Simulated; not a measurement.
# NaBe6Hg: what a guessed cell relaxes into, part 3 of 3

Aim: relax a trial structure of NaBe6Hg and see where it ends.

DFT PBE, scalar-relativistic, plane waves, PAW. The steps go on from the part before.

## Step 4: Final relaxation

The end of the coarse run is made exact in the group found at a tolerance of 0.06 Å and reduced to its primitive cell.

input.yaml reads:

```yaml
crystal:
  lattice:
    - [0.0, 4.7236009908, 4.7236009908]
    - [4.7236009908, 0.0, 4.7236009908]
    - [4.7236009908, 4.7236009908, 0.0]
  atoms:
    - { symbol: Na, position: [0.0, 0.0, 0.0] }
    - { symbol: Be, position: [0.7407257373, 0.7407257373, 0.2592742627] }
    - { symbol: Be, position: [0.7407257373, 0.2592742627, 0.7407257373] }
    - { symbol: Be, position: [0.2592742627, 0.2592742627, 0.7407257373] }
    - { symbol: Be, position: [0.2592742627, 0.7407257373, 0.7407257373] }
    - { symbol: Be, position: [0.7407257373, 0.2592742627, 0.2592742627] }
    - { symbol: Be, position: [0.2592742627, 0.7407257373, 0.2592742627] }
    - { symbol: Hg, position: [0.5, 0.5, 0.5] }
basis:
  ecutwfc: 420
kpoints:
  mp_grid: { grid: [8, 8, 8] }
hamiltonian:
  xc: pbe
scf:
  occupations: { method: gaussian, width: 0.1 }
output:
  forces: true
  stress: true
  eigenvalues: true
relax:
  adjacent_minimum: "off"
  f_tol: 0.01
  max_steps: 80
  cell: { stress_tol: 0.05 }
```

Started as:

```bash
dft run input.yaml --threads 1 --pin off --max-ram 2048MiB --backend cpu --events-out ev --progress --plain --runs-dir out
```

The program printed:

```text
Warning: RAYON_NUM_THREADS=1 ignored (pool sized by the plan → 1); use --threads N
Engine: dft, x86_64-unknown-linux-gnu
Pseudopotentials: kind: paw
Pseudopotential: Na, paw, valence charge 9, recommended cutoff 420 eV (normal), Na.paw
Pseudopotential: Be, paw, valence charge 2, recommended cutoff 420 eV (normal), Be.paw
Pseudopotential: Hg, paw, valence charge 20, recommended cutoff 420 eV (normal), Hg.paw
Functional definition: PBE
  parameter kappa = 0.804
  parameter beta = 0.06672455060314922
  exchange = pbe_x(kappa = kappa, mu = beta*pi^2/3)
  correlation = pbe_c(beta = beta)
Crystal: 8 atoms, lattice volume = 210.790 Å³
Basis set: ecut = 420 eV, 4111 PW (Γ), exchange–correlation on 90×90×90 points (8 copies of the dense FFT grid, shifted against one another)
Bands: 29, of which v1, the nominal top of the filled ones, is band 21 counted from 1 (20 counted from 0)
Symmetry: 48 space group operations
Space group: Fm-3m (ITA 225), of the structure as read, at distance tolerance 6.0e-5 Å
k-points: 29 of 512
Non-local potential: Na, projectors of the file, l = 0: 3, l = 1: 2, l = 2: 1
Non-local potential: Be, projectors of the file, l = 0: 2, l = 1: 2, l = 2: 1
Non-local potential: Hg, projectors of the file, l = 0: 3, l = 1: 2, l = 2: 2, l = 3: 1
PAW form: soft (Blöchl's): semilocal exchange-correlation on the pseudo side does not see the compensation charge
PAW one-centre angular grid: Na, 110 points (default); XC on 64 Gauss nodes
PAW one-centre angular grid: Be, 110 points (default); XC on 64 Gauss nodes
PAW one-centre angular grid: Hg, 590 points (default); XC on 64 Gauss nodes
Initial density: superposition of atomic densities (neutral atoms: chi_scale 0, normalization atom), corrected by the library's trained network
Initial wavefunctions: pseudopotential atomic-orbital guess
Functional: x = pbe(κ = 0.804, μ = 0.2195149727645171), c = pbe(β = 0.06672455060314922)
SCF iter   1: F=—  HF=-15841.628380 eV  |F-HF|=—  |Δ(HF+E_count)|=         —  Δρ=1.10e-2  dr2=1.02e0  ethr=1.77e-3  ⟨swp⟩=9.8  Hψ=4830  notcnv=0
preconditioner: auto → LDOS  [metal: Δε(μ)=0.030 eV  Ē_g=6.830 eV  σ=0.100 eV  W_gap=0.17  n_scr=26 (ndim 8)  ℏωp=12.8 eV  f_vac=0.032  D(μ)=4.89/eV (n_scr^D=26)  β→1.0]
SCF iter   2: F=—  HF=-15841.386534 eV  |F-HF|=—  |Δ(HF+E_count)|=   2.42e-1  Δρ=7.75e-3  dr2=1.44e-1  ethr=1.77e-3  ⟨swp⟩=2.8  Hψ=1682  notcnv=0  defer=62
SCF iter   3: F=—  HF=-15841.392119 eV  |F-HF|=—  |Δ(HF+E_count)|=   5.59e-3  Δρ=6.46e-3  dr2=9.42e-2  ethr=3.52e-4  ⟨swp⟩=2.0  Hψ=1699  notcnv=0  defer=62
SCF iter   4: F=—  HF=-15841.371768 eV  |F-HF|=—  |Δ(HF+E_count)|=   2.04e-2  Δρ=1.32e-3  dr2=4.77e-3  ethr=2.30e-4  ⟨swp⟩=2.0  Hψ=1397  notcnv=0  defer=62
SCF iter   5: F=—  HF=-15841.371940 eV  |F-HF|=—  |Δ(HF+E_count)|=   1.72e-4  Δρ=4.33e-4  dr2=2.59e-4  ethr=1.16e-5  ⟨swp⟩=2.0  Hψ=1318  notcnv=0  defer=60
SCF iter   6: F=—  HF=-15841.371873 eV  |F-HF|=—  |Δ(HF+E_count)|=   6.67e-5  Δρ=1.33e-4  dr2=4.62e-5  ethr=6.32e-7  ⟨swp⟩=2.0  Hψ=1255  notcnv=0  defer=60
SCF iter   7: F=—  HF=-15841.371828 eV  |F-HF|=—  |Δ(HF+E_count)|=   4.52e-5  Δρ=3.08e-5  dr2=3.44e-6  ethr=1.13e-7  ⟨swp⟩=2.0  Hψ=998  notcnv=0  defer=60
SCF iter   8: F=—  HF=-15841.371829 eV  |F-HF|=—  |Δ(HF+E_count)|=   1.25e-6  Δρ=5.17e-6  dr2=1.53e-7  ethr=8.39e-9  ⟨swp⟩=2.0  Hψ=973  notcnv=0  defer=60
SCF iter   9: F=-15841.371829 eV  HF=-15841.371829 eV  |F-HF|=2.78e-9  |Δ(HF+E_count)|=   4.76e-8  Δρ=1.69e-6  dr2=8.98e-9  ethr=2.44e-10  ⟨swp⟩=10.4  Hψ=3388  notcnv=0
SCF 1 converged in 9 iterations: F = -15841.371829 eV  dr2 = 8.98e-9
relax step   1: F+E_penalty+E_count = -15841.37182891 eV  Δ(F+E_penalty+E_count) = +0.000e0 eV  max|allowed force component| = 2.788e-2 eV/Å  Δτ_max = 0.0000 Å  P = -0.028 GPa  Ω = 210.790 Å³  (9 SCF iters, dr2 threshold 1.00e-7 eV, accepted)
Crystal: 8 atoms, lattice volume = 210.842 Å³
Initial density: handed on by an earlier stage of this run
Initial wavefunctions: those handed on with the density
iter 1 solved again at ethr=4.28e-8 eV; its pass at ethr=3.10e-3 eV (dr2=1.76e-5 eV) is discarded
SCF iter   1: F=—  HF=-15841.372077 eV  |F-HF|=—  |Δ(HF+E_count)|=         —  Δρ=1.28e-4  dr2=2.09e-5  ethr=4.28e-8  ⟨swp⟩=3.0  Hψ=4258  notcnv=0
preconditioner: auto → LDOS  [metal: Δε(μ)=0.003 eV  Ē_g=7.156 eV  σ=0.100 eV  W_gap=0.02  n_scr=26 (ndim 8)  ℏωp=12.8 eV  f_vac=0.061  D(μ)=5.69/eV (n_scr^D=50)  β→1.0]
SCF iter   2: F=—  HF=-15841.372081 eV  |F-HF|=—  |Δ(HF+E_count)|=   3.98e-6  Δρ=9.02e-5  dr2=1.83e-5  ethr=4.28e-8  ⟨swp⟩=2.0  Hψ=1409  notcnv=0
SCF iter   3: F=—  HF=-15841.372076 eV  |F-HF|=—  |Δ(HF+E_count)|=   5.01e-6  Δρ=2.06e-5  dr2=1.01e-6  ethr=4.28e-8  ⟨swp⟩=2.0  Hψ=1218  notcnv=0
SCF iter   4: F=—  HF=-15841.372076 eV  |F-HF|=—  |Δ(HF+E_count)|=   7.27e-8  Δρ=4.80e-6  dr2=9.46e-8  ethr=2.46e-9  ⟨swp⟩=2.3  Hψ=1238  notcnv=0
SCF iter   5: F=-15841.372076 eV  HF=-15841.372076 eV  |F-HF|=1.85e-9  |Δ(HF+E_count)|=  9.90e-10  Δρ=1.56e-6  dr2=4.51e-9  ethr=1.19e-10  ⟨swp⟩=4.8  Hψ=2681  notcnv=0
SCF 2 converged in 5 iterations: F = -15841.372076 eV  dr2 = 4.51e-9
relax step   2: F+E_penalty+E_count = -15841.37207618 eV  Δ(F+E_penalty+E_count) = -2.473e-4 eV  max|allowed force component| = 6.000e-4 eV/Å  Δτ_max = 0.0031 Å  P = +0.015 GPa  Ω = 210.842 Å³  energy of the carried Pulay correction = -5.138e-6 eV  (5 SCF iters, dr2 threshold 4.86e-8 eV, accepted)
Initial wavefunctions: pseudopotential atomic-orbital guess (no wavefunctions were taken with the density)
iter 1 solved again at ethr=2.00e-7 eV; its pass at ethr=3.10e-3 eV (dr2=8.21e-5 eV) is discarded
SCF iter   1: F=—  HF=-15841.372130 eV  |F-HF|=—  |Δ(HF+E_count)|=         —  Δρ=1.91e-6  dr2=8.27e-9  ethr=2.00e-7  ⟨swp⟩=3.2  Hψ=6780  notcnv=0
eigensolver tolerance schedule: the retry pair's looser diagonalisation over-reported the residual by 9933.95 of it (diagonalisation noise at 1.79 of the residual, at the tolerance the schedule requests for it); recorded, not acted on — ethr = c·dr2/N_el stays at c = 1.0e-1
preconditioner: auto → LDOS  [metal: Δε(μ)=0.003 eV  Ē_g=7.157 eV  σ=0.100 eV  W_gap=0.02  n_scr=26 (ndim 8)  ℏωp=12.8 eV  f_vac=0.061  D(μ)=5.69/eV (n_scr^D=50)  β→1.0]
SCF iter   2: F=—  HF=-15841.372077 eV  |F-HF|=—  |Δ(HF+E_count)|=   5.22e-5  Δρ=2.19e-6  dr2=7.22e-9  ethr=2.02e-11  ⟨swp⟩=3.0  Hψ=1856  notcnv=0
SCF iter   3: F=—  HF=-15841.372077 eV  |F-HF|=—  |Δ(HF+E_count)|=   2.54e-9  Δρ=5.02e-7  dr2=5.05e-10  ethr=1.76e-11  ⟨swp⟩=2.0  Hψ=1102  notcnv=0
SCF iter   4: F=—  HF=-15841.372077 eV  |F-HF|=—  |Δ(HF+E_count)|=  2.36e-10  Δρ=2.04e-7  dr2=1.17e-10  ethr=1.23e-12  ⟨swp⟩=2.0  Hψ=1314  notcnv=0
SCF iter   5: F=-15841.372077 eV  HF=-15841.372077 eV  |F-HF|=1.82e-11  |Δ(HF+E_count)|=  2.55e-11  Δρ=1.23e-7  dr2=3.68e-11  ethr=1.00e-12  ⟨swp⟩=6.2  Hψ=3048  notcnv=0
SCF 3 converged in 5 iterations: F = -15841.372077 eV  dr2 = 3.68e-11
relax step   3: F+E_penalty+E_count = -15841.37207743 eV  Δ(F+E_penalty+E_count) = -1.257e-6 eV  max|allowed force component| = 6.009e-4 eV/Å  Δτ_max = 0.0000 Å  P = +0.015 GPa  Ω = 210.842 Å³  stress off target by 1.53e-2 GPa  SCF on the basis re-selected at this cell (its energy is not comparable with the rows above)  (5 SCF iters)
basis re-selected at this cell: Δ(F+E_penalty+E_count) = -1.257e-6 eV, ΔP = +0.000 GPa vs the last step (what re-selecting the basis moved, of the pressure what is left beyond the Pulay correction that the steps carried, after the strain that the cell walked since its last selection, with what the two solves' SCF thresholds leave and, on support functions, any second-order correction that the steps lacked; it is no measure of the basis error at this ecutwfc). This SCF's stress stands 1.53e-2 GPa from its target on what of the cell is left free (relax.cell.stress_tol is 5.00e-2 GPa) and its largest allowed force component is 6.01e-4 eV/Å (relax.f_tol is 1.00e-2 eV/Å): within both
SCF converged after 5 iterations
Free energy (F): -15841.372077 eV
Harris-Foulkes:  -15841.372077 eV  (|F-HF|=1.82e-11)
Internal energy: -15841.343614 eV  (E = F + TS)
E sigma→0 (E₀):  -15841.357845 eV
Entropy (-TS):   -0.028464 eV (-3.558 meV/atom)
Fermi energy:    2.045719 eV
--- Per-component energies (eV) ---
  E_band       = -909.884674
  E_kinetic    = 809.246109
  E_local      = -6553.301028  (includes V_loc(G=0)·N_el)
  E_nonlocal   = 213.004096
  E_hartree    = 2758.578110
  E_xc         = -360.839868
  E_vxc        = -414.999164  (∫ρ·V_xc dr)
  E_paw        = -10559.273599  (= ΣΔE_a)
  E_vpaw       = -480.991910  (= ΣTr[D̂ρ^β])
  E_aug_tail   = 0.000869  (compensation charges beyond the density's cutoff)
  E_ewald      = -2148.758304
  E_smearing   = -0.028464  (= −TS)
  E_closure    = -0.000000  (closes the sum)
  Σ components = -15841.372077   (vs F -15841.372077, Δ=0.00e0)
--- Forces (eV/Å), atoms counted from 1 ---
  atom   1  Na     0.00000000    -0.00000000     0.00000000
  atom   2  Be     0.00000000     0.00000000     0.00060091
  atom   3  Be     0.00000000     0.00060091     0.00000000
  atom   4  Be    -0.00000000     0.00000000    -0.00060091
  atom   5  Be     0.00060091     0.00000000     0.00000000
  atom   6  Be    -0.00060091    -0.00000000     0.00000000
  atom   7  Be    -0.00000000    -0.00060091    -0.00000000
  atom   8  Hg     0.00000000    -0.00000000     0.00000000
  max |Σ_I F_I| component: 2.32e-17 eV/Å
--- Stress (GPa, compression-positive) ---
        0.015300      -0.000000      -0.000000
       -0.000000       0.015300      -0.000000
       -0.000000      -0.000000       0.015300
  P = ⅓ Tr σ = 0.0153 GPa (0.153 kbar)
--- Band table (eV; the first three rows and the last of 29) ---
  k-point 0: bands = ["-114.7338", "-63.0961", "-63.0961", "-63.0961", "-49.0488", "-21.0157", "-21.0157", "-21.0157", "-7.0492", "-7.0492", "-6.4079", "-6.4079", "-6.4079", "-5.6730", "-1.2066", "-0.4331", "-0.4331", "-0.4331", "1.7900", "1.7900", "1.7900", "2.2095", "2.2095", "2.2095", "2.8654", "2.8654", "6.0721", "6.0721", "6.0721"]
  k-point 1: bands = ["-114.7338", "-63.0961", "-63.0961", "-63.0961", "-49.0488", "-21.0157", "-21.0157", "-21.0157", "-7.0492", "-7.0492", "-6.4075", "-6.4071", "-6.4071", "-5.6540", "-1.4224", "-0.4523", "-0.4523", "-0.2467", "1.5931", "1.5931", "1.6158", "2.3365", "2.3365", "2.4121", "3.1559", "3.1559", "5.8692", "5.8692", "6.1305"]
  k-point 2: bands = ["-114.7338", "-63.0961", "-63.0961", "-63.0961", "-49.0488", "-21.0157", "-21.0157", "-21.0157", "-7.0492", "-7.0492", "-6.4068", "-6.4051", "-6.4051", "-5.6059", "-1.7765", "-0.4951", "-0.4951", "0.0527", "1.2932", "1.2932", "1.3001", "2.6757", "2.6757", "2.8582", "3.7426", "3.7426", "5.3113", "5.3113", "5.9807"]
  k-point 28: bands = ["-114.7338", "-63.0961", "-63.0961", "-63.0961", "-49.0488", "-21.0157", "-21.0157", "-21.0157", "-7.0507", "-7.0478", "-6.4039", "-6.4039", "-6.3975", "-5.4917", "-1.6286", "-1.3235", "-1.3235", "0.0863", "0.9644", "2.4342", "2.4342", "2.8750", "2.8750", "3.4086", "4.2355", "4.8227", "4.9413", "5.3896", "5.3896"]
--- Relaxed structure (2 steps of the walk, 2 accepted, 1 SCFs on fresh bases) ---
  F+E_penalty+E_count = -15841.37207743 eV   max|allowed force component| = 6.009e-4 eV/Å   (the final SCF, on the basis selected at the relaxed cell)
  cell:  # Å, volume = 210.8424 Å³
    - [1.4012273090462871e-34, 4.7239937063573665, 4.7239937063573665]
    - [4.7239937063573665, 3.4393761222045233e-34, 4.7239937063573665]
    - [4.7239937063573665, 4.7239937063573665, 1.528611609868677e-34]
  atoms:
    - { symbol: Na, position: [-5.7382184407466315e-21, 5.7382184407466285e-21, 5.7382184407466345e-21] }
    - { symbol: Be, position: [0.7403970112572449, 0.7403970112572449, 0.2596029887427551] }
    - { symbol: Be, position: [0.7403970112572449, 0.2596029887427551, 0.7403970112572449] }
    - { symbol: Be, position: [0.2596029887427551, 0.2596029887427551, 0.7403970112572449] }
    - { symbol: Be, position: [0.2596029887427551, 0.7403970112572449, 0.7403970112572449] }
    - { symbol: Be, position: [0.7403970112572449, 0.2596029887427551, 0.2596029887427551] }
    - { symbol: Be, position: [0.2596029887427551, 0.7403970112572449, 0.2596029887427551] }
    - { symbol: Hg, position: [0.5, 0.5, 0.5] }
```

Wall time 31 s (1 thread of Intel Xeon Platinum 8259CL at 2.50GHz (Skylake/Cascade Lake), shared host); peak memory 0.59 GiB.

The steps of the relaxation:

| step | E - E(step 1) (eV/cell) | largest force component (eV/Å) | pressure (GPa) | volume (Å³) |
| --- | --- | --- | --- | --- |
| 1 | 0.0000 | 0.0279 | -0.03 | 210.79 |
| 2 | -0.0002 | 0.0006 | 0.02 | 210.84 |
| 3 | -0.0002 | 0.0006 | 0.02 | 210.84 |

Step 1 is the start. Step 3 repeats the geometry before it on a plane-wave basis chosen anew for that cell, so its energy need not be comparable with the rows above.

Lengths and angles in the start's conventional setting:

|  | before | after | change |
| --- | --- | --- | --- |
| a (Å) | 9.447 | 9.448 | 0.0 % |
| b (Å) | 9.447 | 9.448 | 0.0 % |
| c (Å) | 9.447 | 9.448 | 0.0 % |
| volume (Å³/atom) | 26.35 | 26.36 | 0.0 % |
| shortest distance (Å) | 2.274 | 2.271 | -0.1 % |
| space group (0.01 Å) | Fm-3m | Fm-3m | same |

The run keeps the 48 symmetry operations of the start, so it could not have lowered the symmetry.

## Step 5: Results

The summary covers parts 1 to 3. Changes of volume or cell count from the first structure of part 1.

| quantity | value |
| --- | --- |
| symmetry at the end (tolerance 0.05 Å) | space group Fm-3m (No. 225) |
| conventional cell | a = 9.448 Å, b = 9.448 Å, c = 9.448 Å, α = 90.00°, β = 90.00°, γ = 90.00° |
| volume | 26.36 Å³/atom |
| energy over the elements | +1.89 eV/atom |
| gap on the mesh | none (metal) |

In words: The space group Fm-3m (No. 225) is kept, and the volume per atom grows by 87.7 % from the first guess. With a positive formation energy it can't be a ground state. No finished test with a distortion of lower symmetry is shown, so the end may be a saddle point. Spin-orbit coupling is left out for Hg.
